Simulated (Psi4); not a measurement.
**B3LYP/6-31G(d) (spherical functions) run of AsH3 (arsine)**

What is the vertical ionisation energy of AsH3 (arsine) at B3LYP/6-31G* (spherical functions)? 

Program for the calculation: Psi4 1.11.

**Experimental background.**

NIST CCCBDB quotes, for the gas: dipole moment 0.2 D.

How close the calculation comes is told below.

## Step 1: The system as given

AsH3: 4 atoms, total charge 0, spin state singlet. SMILES: `[AsH3]`. Geometry: relaxed at PBE0-D4/def2-TZVP.

Bond lengths: As1–H2 1.522 Å, As1–H3 1.522 Å, As1–H4 1.522 Å. Angles: H2–As1–H3 92.0°, H2–As1–H4 92.0°, H3–As1–H4 92.0°.

## Step 2: Energy and gradient at B3LYP/6-31G(d) (spherical functions)

ash3.py

```python
import psi4

psi4.set_memory(1600000000)
psi4.set_num_threads(1)
psi4.core.set_output_file('ash3.out', False)

m = psi4.geometry("""
0 1
As
H 1 1.521686
H 1 1.521665 2 91.98507
H 1 1.52171 3 91.98753 2 92.058
units angstrom
symmetry c1
""")

psi4.set_options({
    'basis': '6-31G*',
    'puream': True,
    'e_convergence': 1e-09,
    'd_convergence': 1e-08,
    'scf_type': 'pk',
    'dft_radial_points': 99,
    'dft_spherical_points': 590,
})

e, wfn = psi4.gradient("B3LYP", return_wfn=True)
print('gradient / Eh bohr^-1')
print(e.np.round(6))
print(f'energy = {wfn.energy():.10f} Eh')
```

Started as:

```bash
$ python ash3.py
```

ash3.out:

```text
[...]
  Running in c1 symmetry.
[...]
  Nuclear repulsion =   35.153178369028240
[...]
  Multiplicity = 1
[...]
  Nalpha       = 18
  Nbeta        = 18
[...]
    Number of basis functions: 38
[...]
   @RKS iter   1: -2236.23783545990455   -2.02471e+00   6.71020e-02 DIIS/ADIIS
[...]
   @RKS iter   9: -2237.41287215898228   -5.00222e-12   2.83572e-09 DIIS
[...]
    Orbital Energies [Eh]
    ---------------------
    Doubly Occupied:
       1A   -425.830362     2A    -53.854207     3A    -48.144587
       4A    -48.144587     5A    -48.143299     6A     -7.007892
       7A     -5.065308     8A     -5.065308     9A     -5.060566
      10A     -1.635447    11A     -1.635447    12A     -1.631738
      13A     -1.631738    14A     -1.629437    15A     -0.639631
      16A     -0.367696    17A     -0.367693    18A     -0.277148
[...]
  @RKS Final Energy: -2237.41287215898228
   => Energetics <=
    Nuclear Repulsion Energy =             35.1531783690282396
    One-Electron Energy =               -3185.3293136946376762
    Two-Electron Energy =                 980.4532396483930370
    DFT Exchange-Correlation Energy =     -67.6899764817661946
    Empirical Dispersion Energy =           0.0000000000000000
    VV10 Nonlocal Energy =                  0.0000000000000000
    Total Energy =                      -2237.4128721589822817
[...]
 Multipole Moments:
 ------------------------------------------------------------------------------------
     Multipole            Electronic (a.u.)      Nuclear  (a.u.)        Total (a.u.)
 ------------------------------------------------------------------------------------
 L = 1.  Multiply by 2.5417464519 to convert [e a0] to [Debye]
 Dipole X            :          1.4005103           -1.5351645           -0.1346542
 Dipole Y            :         -1.3509987            1.4809244            0.1299256
 Dipole Z            :         -1.3050456            1.4305289            0.1254834
 Magnitude           :                                                    0.2252965
[...]
  -Total Gradient:
     Atom            X                  Y                   Z
    ------   -----------------  -----------------  -----------------
       1       -0.004198459838     0.004064885669     0.003918065654
       2        0.000236319850    -0.000226657589    -0.003721591176
       3        0.000237260423    -0.003734668971    -0.000097247535
       4        0.003724510104    -0.000103415691    -0.000099122027
[...]
```

The script printed:

```text
gradient / Eh bohr^-1
[[-4.198e-03  4.065e-03  3.918e-03]
 [ 2.360e-04 -2.270e-04 -3.722e-03]
 [ 2.370e-04 -3.735e-03 -9.700e-05]
 [ 3.725e-03 -1.030e-04 -9.900e-05]]
energy = -2237.4128721590 Eh
```

It took 9.9 s on 1 thread of Intel Xeon Platinum 8259CL at 2.50GHz (Skylake/Cascade Lake), shared host; peak memory 0.43 GiB.

## Step 3: The doublet cation: the energy at UB3LYP/6-31G(d) (spherical functions)

input.json

```json
{
  "schema_name": "qcschema_input",
  "schema_version": 1,
  "molecule": {
    "schema_name": "qcschema_molecule",
    "schema_version": 2,
    "symbols": ["As", "H", "H", "H"],
    "geometry": [-0.4078029, 0.92143046, -0.65384524, 0.66121517, 1.19109438, 2.00197586, -2.0182275, -1.33320178, 0.11546227, 1.76481523, -0.77951203, -1.46359288],
    "molecular_charge": 1,
    "molecular_multiplicity": 2,
    "fix_symmetry": "c1"
  },
  "driver": "energy",
  "model": {
    "method": "b3lyp",
    "basis": "6-31G*"
  },
  "keywords": {
    "reference": "uks",
    "puream": true,
    "e_convergence": 1e-09,
    "d_convergence": 1e-08,
    "scf_type": "pk",
    "dft_radial_points": 99,
    "dft_spherical_points": 590,
    "maxiter": 100,
    "scf_properties": ["MULLIKEN_CHARGES", "DIPOLE", "MAYER_INDICES"]
  }
}
```

Started as:

```bash
$ psi4 --qcschema input.json -n 1 --memory 1600MB
```

stdout, cut to the lines that bear on the results:

```text
[...]
  Running in c1 symmetry.
[...]
  Nuclear repulsion =   35.153177912119610
[...]
  Multiplicity = 2
[...]
  Nalpha       = 18
  Nbeta        = 17
[...]
    Number of basis functions: 38
[...]
   @UKS iter   1: -2236.06163276488724   -1.84850e+00   6.51406e-02 DIIS/ADIIS
[...]
   @UKS iter  10: -2237.02715952375320   -5.45697e-12   5.52515e-09 DIIS
[...]
   @S^2 Observed:                7.510414799E-01
[...]
  @UKS Final Energy: -2237.02715952375320
   => Energetics <=
    Nuclear Repulsion Energy =             35.1531779121196095
    One-Electron Energy =               -3173.4712439957479546
    Two-Electron Energy =                 968.7384718430779458
    DFT Exchange-Correlation Energy =     -67.4475652832024366
    Empirical Dispersion Energy =           0.0000000000000000
    VV10 Nonlocal Energy =                  0.0000000000000000
    Total Energy =                      -2237.0271595237527436
  UHF NO Occupations:
  HONO-2 :   16  A 1.9999400
  HONO-1 :   17  A 1.9996157
[...]
 Multipole Moments:
 ------------------------------------------------------------------------------------
     Multipole            Electronic (a.u.)      Nuclear  (a.u.)        Total (a.u.)
 ------------------------------------------------------------------------------------
 L = 1.  Multiply by 2.5417464519 to convert [e a0] to [Debye]
 Dipole X            :         -0.7780234            0.8719188            0.0938954
 Dipole Y            :          1.7580347           -1.9702011           -0.2121663
 Dipole Z            :         -1.2474417            1.3979791            0.1505374
 Magnitude           :                                                    0.2765726
[...]
  Mulliken Charges: (a.u.)
   Center  Symbol    Alpha    Beta     Spin     Total
       1    AS    16.71269 15.88658  0.82611  0.40072
       2     H     0.42910  0.37114  0.05796  0.19976
       3     H     0.42910  0.37114  0.05796  0.19976
       4     H     0.42911  0.37113  0.05797  0.19976
   Total alpha = 18.00000, Total beta = 17.00000, Total charge =  1.00000
  Mayer Bond Indices:
  Total Bond Index:
  Irrep: 1 Size: 4 x 4
[...]
```

The result, in JSON:

```text
{
 "driver": "energy",
 "model": {
  "method": "b3lyp",
  "basis": "6-31G*"
 },
 "success": true,
 "return_result": -2237.027159523753,
 "properties": {
  "calcinfo_nbasis": 38,
  "calcinfo_nmo": 38,
  "calcinfo_nalpha": 18,
  "calcinfo_nbeta": 17,
  "calcinfo_natom": 4,
  "nuclear_repulsion_energy": 35.15317791211961,
  "return_energy": -2237.027159523753,
  "scf_one_electron_energy": -3173.471243995748,
  "scf_two_electron_energy": 968.738471843078,
  "scf_xc_energy": -67.44756528320244,
  "scf_dipole_moment": [0.09389539323874696, -0.2121663425554734, 0.15053742322501673],
  "scf_total_energy": -2237.027159523753,
  "scf_iterations": 10
 }
}
```

It took 14 s on 1 thread of Intel Xeon Platinum 8259CL at 2.50GHz (Skylake/Cascade Lake), shared host; peak memory 0.43 GiB.

## Step 4: Outcome

At B3LYP/6-31G* (spherical functions):

```
                                          quantity           value
                        singlet AsH3: total energy  -2237.41287 Eh
                       singlet AsH3: dipole moment          0.57 D
                         singlet AsH3: HOMO energy        -7.54 eV
                         singlet AsH3: LUMO energy         0.68 eV
                       singlet AsH3: HOMO–LUMO gap         8.22 eV
            singlet AsH3: largest force on an atom      0.362 eV/Å
                      doublet cation: total energy  -2237.02716 Eh
doublet cation: HOMO energy (highest over α and β)       -16.70 eV
 doublet cation: LUMO energy (lowest over α and β)       -13.45 eV
                              doublet cation: ⟨S²⟩           0.751
vertical ionisation energy (to the doublet cation)       10.496 eV
```

In words: The vertical ionisation energy comes to 10.50 eV (1013 kJ/mol). The largest force (singlet AsH3) is 0.36 eV/Å: the shape isn't a stationary point for this species at this level. −ε(HOMO) before ionisation, 7.54 eV, is 2.95 eV below this ionisation energy. At B3LYP/6-31G*: The measured dipole moment is 0.20 D (NIST CCCBDB); the computed value is 0.37 D (186 %) too high. Mulliken charges (doublet cation) run from +0.20 on H2 to +0.40 on As1; they depend strongly on the basis.
